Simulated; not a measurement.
# TaOs3: which structure is lowest, part 3 of 3

Aim: relax 2 candidate structures of TaOs3 by the same steps and rank them by energy.

DFT PBE, scalar-relativistic, plane waves, PAW. The steps go on from the part before.

### Step 7. The relaxation (candidate B)

File input.yaml:

```yaml
crystal:
  lattice:
    - [0.0, 3.1389182062, 3.1389182062]
    - [3.1389182062, 0.0, 3.1389182062]
    - [3.1389182062, 3.1389182062, 0.0]
  atoms:
    - { symbol: Ta, position: [0.0, 0.0, 0.0] }
    - { symbol: Os, position: [0.5, 0.5, 0.5] }
    - { symbol: Os, position: [0.25, 0.25, 0.25] }
    - { symbol: Os, position: [0.75, 0.75, 0.75] }
basis:
  ecutwfc: 420
kpoints:
  mp_grid: { grid: [12, 12, 12] }
hamiltonian:
  xc: pbe
scf:
  occupations: { method: gaussian, width: 0.1 }
output:
  forces: true
  stress: true
  eigenvalues: true
relax:
  adjacent_minimum: "off"
  f_tol: 0.01
  max_steps: 80
  cell: { stress_tol: 0.05 }
```

The run is started by

```console
$ dft run input.yaml --threads 1 --pin off --max-ram 2560MiB --backend cpu --events-out ev --progress --plain --runs-dir out
```

The log of the run:

```text
Warning: RAYON_NUM_THREADS=1 ignored (pool sized by the plan → 1); use --threads N
Engine: dft, aarch64-unknown-linux-gnu
Pseudopotentials: kind: paw
Pseudopotential: Ta, paw, valence charge 13, recommended cutoff 420 eV (normal), Ta.paw
Pseudopotential: Os, paw, valence charge 16, recommended cutoff 420 eV (normal), Os.paw
Functional definition: PBE
  parameter kappa = 0.804
  parameter beta = 0.06672455060314922
  exchange = pbe_x(kappa = kappa, mu = beta*pi^2/3)
  correlation = pbe_c(beta = beta)
Crystal: 4 atoms, lattice volume = 61.854 Å³
Basis set: ecut = 420 eV, 1243 PW (Γ), exchange–correlation on 60×60×60 points (8 copies of the dense FFT grid, shifted against one another)
Bands: 37, of which v1, the nominal top of the filled ones, is band 31 counted from 1 (30 counted from 0)
Symmetry: 48 space group operations
Space group: Fm-3m (ITA 225), of the structure as read, at distance tolerance 4.0e-5 Å
k-points: 72 of 1728
Non-local potential: Ta, projectors of the file, l = 0: 3, l = 1: 2, l = 2: 2, l = 3: 1
Non-local potential: Os, projectors of the file, l = 0: 3, l = 1: 2, l = 2: 2, l = 3: 1
PAW form: soft (Blöchl's): semilocal exchange-correlation on the pseudo side does not see the compensation charge
PAW one-centre angular grid: Ta, 590 points (default); XC on 64 Gauss nodes
PAW one-centre angular grid: Os, 590 points (default); XC on 64 Gauss nodes
Initial density: superposition of atomic densities (neutral atoms: chi_scale 0, normalization atom), corrected by the library's trained network
Initial wavefunctions: pseudopotential atomic-orbital guess
Functional: x = pbe(κ = 0.804, μ = 0.2195149727645171), c = pbe(β = 0.06672455060314922)
SCF iter   1: F=—  HF=-44084.400437 eV  |F-HF|=—  |Δ(HF+E_count)|=         —  Δρ=8.60e-3  dr2=7.13e-2  ethr=1.77e-3  ⟨swp⟩=5.0  Hψ=8585  notcnv=0
preconditioner: auto → Kerker (q_TF=auto, 2.722 Å⁻¹)  [metal: Δε(μ)=0.007 eV  Ē_g=5.272 eV  σ=0.100 eV  W_gap=0.04  n_scr=14 (ndim 8)  ℏωp=25.4 eV  f_vac=0.000  D(μ)=6.94/eV (n_scr^D=112)]
SCF iter   2: F=—  HF=-44084.395764 eV  |F-HF|=—  |Δ(HF+E_count)|=   4.67e-3  Δρ=4.36e-3  dr2=1.93e-2  ethr=1.17e-4  ⟨swp⟩=1.0  Hψ=3240  notcnv=0
SCF iter   3: F=—  HF=-44084.393802 eV  |F-HF|=—  |Δ(HF+E_count)|=   1.96e-3  Δρ=5.44e-4  dr2=1.06e-4  ethr=3.16e-5  ⟨swp⟩=2.1  Hψ=3448  notcnv=0
SCF iter   4: F=—  HF=-44084.393804 eV  |F-HF|=—  |Δ(HF+E_count)|=   2.47e-6  Δρ=9.47e-5  dr2=9.13e-6  ethr=1.74e-7  ⟨swp⟩=2.0  Hψ=3978  notcnv=0
SCF iter   5: F=—  HF=-44084.393799 eV  |F-HF|=—  |Δ(HF+E_count)|=   5.37e-6  Δρ=1.88e-5  dr2=9.89e-8  ethr=1.50e-8  ⟨swp⟩=2.0  Hψ=3463  notcnv=0
SCF iter   6: F=-44084.393799 eV  HF=-44084.393799 eV  |F-HF|=1.75e-10  |Δ(HF+E_count)|=   1.53e-8  Δρ=2.50e-6  dr2=1.98e-9  ethr=1.62e-10  ⟨swp⟩=4.4  Hψ=9363  notcnv=0
SCF 1 converged in 6 iterations: F = -44084.393799 eV  dr2 = 1.98e-9
relax step   1: F+E_penalty+E_count = -44084.39379898 eV  Δ(F+E_penalty+E_count) = +0.000e0 eV  max|allowed force component| = 3.932e-17 eV/Å  Δτ_max = 0.0000 Å  P = +0.179 GPa  Ω = 61.854 Å³  (6 SCF iters, dr2 threshold 1.00e-7 eV, accepted)
Crystal: 4 atoms, lattice volume = 61.983 Å³
Initial density: handed on by an earlier stage of this run
Initial wavefunctions: those handed on with the density
iter 1 solved again at ethr=2.19e-7 eV; its pass at ethr=3.10e-3 eV (dr2=1.33e-4 eV) is discarded
SCF iter   1: F=—  HF=-44084.393645 eV  |F-HF|=—  |Δ(HF+E_count)|=         —  Δρ=3.19e-4  dr2=1.36e-4  ethr=2.19e-7  ⟨swp⟩=3.0  Hψ=11049  notcnv=0
preconditioner: auto → Kerker (q_TF=auto, 2.721 Å⁻¹)  [metal: Δε(μ)=0.006 eV  Ē_g=5.261 eV  σ=0.100 eV  W_gap=0.03  n_scr=14 (ndim 8)  ℏωp=25.4 eV  f_vac=0.000  D(μ)=7.41/eV (n_scr^D=112)]
SCF iter   2: F=—  HF=-44084.393631 eV  |F-HF|=—  |Δ(HF+E_count)|=   1.39e-5  Δρ=1.62e-4  dr2=3.74e-5  ethr=2.19e-7  ⟨swp⟩=1.2  Hψ=2682  notcnv=0
SCF iter   3: F=—  HF=-44084.393622 eV  |F-HF|=—  |Δ(HF+E_count)|=   9.47e-6  Δρ=2.27e-5  dr2=4.44e-7  ethr=6.13e-8  ⟨swp⟩=1.9  Hψ=3106  notcnv=0
iter 4 did not close the SCF: its close was put off for the readings that it lacked (scf_convergence_deferred on its scf_iter line)
SCF iter   4: F=-44084.393621 eV  HF=-44084.393621 eV  |F-HF|=1.71e-9  |Δ(HF+E_count)|=   8.70e-8  Δρ=3.45e-6  dr2=4.54e-9  ethr=7.27e-10  ⟨swp⟩=2.0  Hψ=3592  notcnv=0
iter 5 did not close the SCF: its close was put off for the readings that it lacked (scf_convergence_deferred on its scf_iter line)
SCF iter   5: F=-44084.393621 eV  HF=-44084.393621 eV  |F-HF|=4.37e-11  |Δ(HF+E_count)|=  2.18e-11  Δρ=4.31e-7  dr2=9.51e-11  ethr=7.44e-12  ⟨swp⟩=2.0  Hψ=3633  notcnv=0
SCF iter   6: F=-44084.393621 eV  HF=-44084.393621 eV  |F-HF|=7.28e-12  |Δ(HF+E_count)|=  1.46e-11  Δρ=6.12e-8  dr2=1.08e-12  ethr=1.00e-12  ⟨swp⟩=1.0  Hψ=5618  notcnv=0
SCF 2 converged in 6 iterations: F = -44084.393621 eV  dr2 = 1.08e-12
relax step   2: F+E_penalty+E_count = -44084.39362149 eV  Δ(F+E_penalty+E_count) = +1.775e-4 eV  max|allowed force component| = 8.327e-17 eV/Å  Δτ_max = 0.0000 Å  P = -0.466 GPa  Ω = 61.983 Å³  energy of the carried Pulay correction = -6.174e-5 eV  (6 SCF iters, dr2 threshold 8.00e-8 eV, rejected (line search))
Crystal: 4 atoms, lattice volume = 61.890 Å³
iter 1 solved again at ethr=1.15e-7 eV; its pass at ethr=3.10e-3 eV (dr2=6.99e-5 eV) is discarded
SCF iter   1: F=—  HF=-44084.393814 eV  |F-HF|=—  |Δ(HF+E_count)|=         —  Δρ=2.30e-4  dr2=7.06e-5  ethr=1.15e-7  ⟨swp⟩=2.8  Hψ=10733  notcnv=0
preconditioner: auto → Kerker (q_TF=auto, 2.722 Å⁻¹)  [metal: Δε(μ)=0.006 eV  Ē_g=5.269 eV  σ=0.100 eV  W_gap=0.03  n_scr=14 (ndim 8)  ℏωp=25.4 eV  f_vac=0.000  D(μ)=7.36/eV (n_scr^D=112)]
SCF iter   2: F=—  HF=-44084.393804 eV  |F-HF|=—  |Δ(HF+E_count)|=   9.34e-6  Δρ=1.18e-4  dr2=1.96e-5  ethr=1.15e-7  ⟨swp⟩=1.2  Hψ=2679  notcnv=0
SCF iter   3: F=—  HF=-44084.393801 eV  |F-HF|=—  |Δ(HF+E_count)|=   3.05e-6  Δρ=1.58e-5  dr2=1.83e-7  ethr=3.22e-8  ⟨swp⟩=1.9  Hψ=3128  notcnv=0
SCF iter   4: F=—  HF=-44084.393802 eV  |F-HF|=—  |Δ(HF+E_count)|=   2.74e-7  Δρ=2.09e-6  dr2=1.33e-9  ethr=3.01e-10  ⟨swp⟩=2.0  Hψ=3651  notcnv=0
SCF iter   5: F=—  HF=-44084.393802 eV  |F-HF|=—  |Δ(HF+E_count)|=  5.82e-11  Δρ=3.01e-7  dr2=6.04e-11  ethr=2.18e-12  ⟨swp⟩=2.0  Hψ=3668  notcnv=0
SCF iter   6: F=-44084.393802 eV  HF=-44084.393802 eV  |F-HF|=7.28e-12  |Δ(HF+E_count)|=  7.28e-12  Δρ=4.70e-8  dr2=6.07e-13  ethr=1.00e-12  ⟨swp⟩=4.0  Hψ=8372  notcnv=0
SCF 3 converged in 6 iterations: F = -44084.393802 eV  dr2 = 6.07e-13
relax step   3: F+E_penalty+E_count = -44084.39380168 eV  Δ(F+E_penalty+E_count) = -2.701e-6 eV  max|allowed force component| = 2.313e-16 eV/Å  Δτ_max = 0.0000 Å  P = -0.000 GPa  Ω = 61.890 Å³  energy of the carried Pulay correction = -1.711e-5 eV  (6 SCF iters, accepted)
Initial wavefunctions: pseudopotential atomic-orbital guess (no wavefunctions were taken with the density)
iter 1 solved again at ethr=3.77e-8 eV; its pass at ethr=3.10e-3 eV (dr2=2.30e-5 eV) is discarded
SCF iter   1: F=—  HF=-44084.393836 eV  |F-HF|=—  |Δ(HF+E_count)|=         —  Δρ=3.02e-6  dr2=1.01e-9  ethr=3.77e-8  ⟨swp⟩=4.1  Hψ=15937  notcnv=0
eigensolver tolerance schedule: the retry pair's looser diagonalisation over-reported the residual by 22816.36 of it (diagonalisation noise at 0.38 of the residual, at the tolerance the schedule requests for it); recorded, not acted on — ethr = c·dr2/N_el stays at c = 1.0e-1
preconditioner: auto → Kerker (q_TF=auto, 2.722 Å⁻¹)  [metal: Δε(μ)=0.006 eV  Ē_g=5.270 eV  σ=0.100 eV  W_gap=0.03  n_scr=14 (ndim 8)  ℏωp=25.4 eV  f_vac=0.000  D(μ)=7.37/eV (n_scr^D=112)]
SCF iter   2: F=—  HF=-44084.393835 eV  |F-HF|=—  |Δ(HF+E_count)|=   8.96e-7  Δρ=1.56e-6  dr2=2.17e-10  ethr=1.65e-12  ⟨swp⟩=3.2  Hψ=6436  notcnv=0
iter 3 did not close the SCF: its close was put off for the readings that it lacked (scf_convergence_deferred on its scf_iter line)
SCF iter   3: F=-44084.393835 eV  HF=-44084.393835 eV  |F-HF|=7.28e-12  |Δ(HF+E_count)|=  5.09e-11  Δρ=2.91e-7  dr2=1.16e-11  ethr=1.00e-12  ⟨swp⟩=1.0  Hψ=2664  notcnv=0
iter 4 did not close the SCF: its close was put off for the readings that it lacked (scf_convergence_deferred on its scf_iter line)
SCF iter   4: F=-44084.393835 eV  HF=-44084.393835 eV  |F-HF|=7.28e-12  |Δ(HF+E_count)|=  7.28e-12  Δρ=4.54e-8  dr2=1.48e-12  ethr=1.00e-12  ⟨swp⟩=1.0  Hψ=2664  notcnv=0
iter 5 did not close the SCF: its close was put off for the readings that it lacked (scf_convergence_deferred on its scf_iter line)
SCF iter   5: F=-44084.393835 eV  HF=-44084.393835 eV  |F-HF|=7.28e-12  |Δ(HF+E_count)|=  7.28e-12  Δρ=9.87e-9  dr2=6.58e-14  ethr=1.00e-12  ⟨swp⟩=1.0  Hψ=2664  notcnv=0
iter 6 did not close the SCF: its close was put off for the readings that it lacked (scf_convergence_deferred on its scf_iter line)
SCF iter   6: F=-44084.393835 eV  HF=-44084.393835 eV  |F-HF|=0.00e0  |Δ(HF+E_count)|=    0.00e0  Δρ=1.47e-9  dr2=8.58e-16  ethr=1.00e-12  ⟨swp⟩=1.0  Hψ=2664  notcnv=0
SCF iter   7: F=-44084.393835 eV  HF=-44084.393835 eV  |F-HF|=7.28e-12  |Δ(HF+E_count)|=  1.46e-11  Δρ=2.88e-10  dr2=4.04e-17  ethr=1.00e-12  ⟨swp⟩=1.0  Hψ=5616  notcnv=0
SCF 4 converged in 7 iterations: F = -44084.393835 eV  dr2 = 4.04e-17
relax step   4: F+E_penalty+E_count = -44084.39383462 eV  Δ(F+E_penalty+E_count) = -3.294e-5 eV  max|allowed force component| = 2.128e-16 eV/Å  Δτ_max = 0.0000 Å  P = -0.001 GPa  Ω = 61.890 Å³  stress off target by 1.13e-3 GPa  SCF on the basis re-selected at this cell (its energy is not comparable with the rows above)  (7 SCF iters)
basis re-selected at this cell: Δ(F+E_penalty+E_count) = -3.294e-5 eV, ΔP = -0.001 GPa vs the last step (what re-selecting the basis moved, of the pressure what is left beyond the Pulay correction that the steps carried, after the strain that the cell walked since its last selection, with what the two solves' SCF thresholds leave and, on support functions, any second-order correction that the steps lacked; it is no measure of the basis error at this ecutwfc). This SCF's stress stands 1.13e-3 GPa from its target on what of the cell is left free (relax.cell.stress_tol is 5.00e-2 GPa) and its largest allowed force component is 2.13e-16 eV/Å (relax.f_tol is 1.00e-2 eV/Å): within both
SCF converged after 7 iterations
Free energy (F): -44084.393835 eV
Harris-Foulkes:  -44084.393835 eV  (|F-HF|=7.28e-12)
Internal energy: -44084.356970 eV  (E = F + TS)
E sigma→0 (E₀):  -44084.375402 eV
Entropy (-TS):   -0.036865 eV (-9.216 meV/atom)
Fermi energy:    23.239600 eV
--- Per-component energies (eV) ---
  E_band       = -376.498804
  E_kinetic    = 2051.810007
  E_local      = -3165.005852  (includes V_loc(G=0)·N_el)
  E_nonlocal   = 8.412618
  E_hartree    = 1262.309799
  E_xc         = -1017.659746
  E_vxc        = -1054.872674  (∫ρ·V_xc dr)
  E_paw        = -35431.998778  (= ΣΔE_a)
  E_vpaw       = -741.462461  (= ΣTr[D̂ρ^β])
  E_aug_tail   = -0.000040  (compensation charges beyond the density's cutoff)
  E_ewald      = -7792.224978
  E_smearing   = -0.036865  (= −TS)
  E_closure    = 0.000000  (closes the sum)
  Σ components = -44084.393835   (vs F -44084.393835, Δ=0.00e0)
--- Forces (eV/Å), atoms counted from 1 ---
  atom   1  Ta    -0.00000000    -0.00000000    -0.00000000
  atom   2  Os     0.00000000    -0.00000000    -0.00000000
  atom   3  Os    -0.00000000    -0.00000000    -0.00000000
  atom   4  Os     0.00000000     0.00000000     0.00000000
  max |Σ_I F_I| component: 1.85e-17 eV/Å
--- Stress (GPa, compression-positive) ---
       -0.001127       0.000000      -0.000000
        0.000000      -0.001127       0.000000
        0.000000       0.000000      -0.001127
  P = ⅓ Tr σ = -0.0011 GPa (-0.011 kbar)
--- Band table (eV; the first three rows and the last of 72) ---
  k-point 0: bands = ["-63.2339", "-63.2101", "-63.0528", "-44.7986", "-22.7629", "-22.7629", "-22.7629", "-22.7119", "-22.7119", "-22.7119", "-22.3521", "-22.3521", "-22.3521", "-11.3579", "-11.3579", "-11.3579", "13.0978", "16.7356", "16.7356", "19.1306", "19.1306", "19.1306", "19.3578", "19.3578", "19.3578", "20.9006", "20.9006", "20.9006", "23.4081", "23.4081", "23.8265", "23.8265", "26.6856", "26.6856", "26.6856", "26.7523", "26.7523"]
  k-point 1: bands = ["-63.2332", "-63.2103", "-63.0533", "-44.7986", "-22.7783", "-22.7713", "-22.7713", "-22.7051", "-22.7051", "-22.6919", "-22.3566", "-22.3505", "-22.3505", "-11.3588", "-11.3577", "-11.3577", "13.2202", "16.8132", "16.8132", "18.7653", "19.0244", "19.0244", "19.4598", "19.4598", "19.5386", "20.8558", "20.8558", "20.9911", "23.3719", "23.3719", "23.8256", "23.8256", "25.9952", "26.5477", "26.5477", "26.6825", "26.6825"]
  k-point 2: bands = ["-63.2311", "-63.2110", "-63.0548", "-44.7988", "-22.7982", "-22.7882", "-22.7882", "-22.6926", "-22.6926", "-22.6599", "-22.3686", "-22.3462", "-22.3462", "-11.3610", "-11.3570", "-11.3570", "13.5764", "17.0403", "17.0403", "18.3099", "18.8873", "18.8873", "19.4821", "19.5793", "19.5793", "20.7117", "20.7117", "21.2635", "23.2949", "23.2949", "23.8207", "23.8207", "24.5731", "26.1774", "26.1774", "26.5235", "26.5235"]
  k-point 71: bands = ["-63.2164", "-63.2164", "-63.0642", "-44.7995", "-22.9106", "-22.7983", "-22.7983", "-22.7369", "-22.5938", "-22.5930", "-22.3694", "-22.3694", "-22.3126", "-11.3616", "-11.3616", "-11.3472", "16.8358", "16.8852", "16.8852", "17.1603", "19.1905", "19.4637", "19.4637", "20.0358", "20.0481", "20.0481", "20.2012", "20.9780", "22.5767", "22.8548", "22.8548", "23.1328", "24.7009", "24.7659", "24.7659", "26.3710", "26.3710"]
--- Relaxed structure (3 steps of the walk, 2 accepted, 1 SCFs on fresh bases) ---
  F+E_penalty+E_count = -44084.39383462 eV   max|allowed force component| = 2.128e-16 eV/Å   (the final SCF, on the basis selected at the relaxed cell)
  cell:  # Å, volume = 61.8899 Å³
    - [2.537734117946046e-35, 3.1395204210279313, 3.1395204210279313]
    - [3.1395204210279313, 6.369215041119488e-35, 3.1395204210279313]
    - [3.1395204210279313, 3.1395204210279313, 8.879581438185723e-35]
  atoms:
    - { symbol: Ta, position: [4.114399851364371e-36, -2.0372271108697376e-36, -2.87608533299257e-36] }
    - { symbol: Os, position: [0.49999999999999994, 0.49999999999999994, 0.49999999999999994] }
    - { symbol: Os, position: [0.24999999999999997, 0.24999999999999997, 0.24999999999999997] }
    - { symbol: Os, position: [0.75, 0.75, 0.75] }
```

Wall time 28 s (1 thread of Arm Neoverse V2, shared host); peak memory 0.42 GiB.

Relaxation path:

```csv
step,energy from step 1 (eV/cell),largest force component (eV/Å),pressure (GPa),volume (Å³)
1,0.0000,0.0000,0.18,61.85
2,0.0002,0.0000,-0.47,61.98
3,0.0000,0.0000,0.00,61.89
4,0.0000,0.0000,0.00,61.89
```

Step 1 is the start. Step 4 repeats the geometry before it on a plane-wave basis chosen anew for that cell, so its energy need not be comparable with the rows above. Step 2 was tried and not accepted.

Lengths and angles in the start's conventional setting:

|  | before | after | change |
| --- | --- | --- | --- |
| a (Å) | 6.278 | 6.279 | 0.0 % |
| b (Å) | 6.278 | 6.279 | 0.0 % |
| c (Å) | 6.278 | 6.279 | 0.0 % |
| volume (Å³/atom) | 15.46 | 15.47 | +0.1 % |
| shortest distance (Å) | 2.718 | 2.719 | 0.0 % |
| space group (0.01 Å) | Fm-3m | Fm-3m | same |

The run keeps the 48 symmetry operations of the start, so it could not have lowered the symmetry.

### Step 8. Results

What follows sums up all 3 parts.

Formation energies count from the elements, computed with the same settings in runs not shown here.

| candidate | start | space group at the end | atoms | volume (Å³/atom) | energy above the lowest (meV/atom) | gap on the mesh (eV) | formation energy (eV/atom) |
| --- | --- | --- | --- | --- | --- | --- | --- |
| A | structure listed in a database for this formula (P-6m2, No. 187) | P-6m2 | 4 | 15.24 | 0.0 | 0.00 | +0.022 |
| B | BiF3 (D0_3) type (Fm-3m, No. 225) | Fm-3m | 4 | 15.47 | 357.0 | 0.00 | +0.379 |

In words: The lowest is A, in P-6m2; B follows 357 meV/atom higher. The ranking holds among these candidates alone. The lowest formation energy here, +0.02 eV/atom, is positive, so the elements lie lower than the structures tried; another structure of the compound can lie lower. The runs treat Os, Ta without spin-orbit coupling.
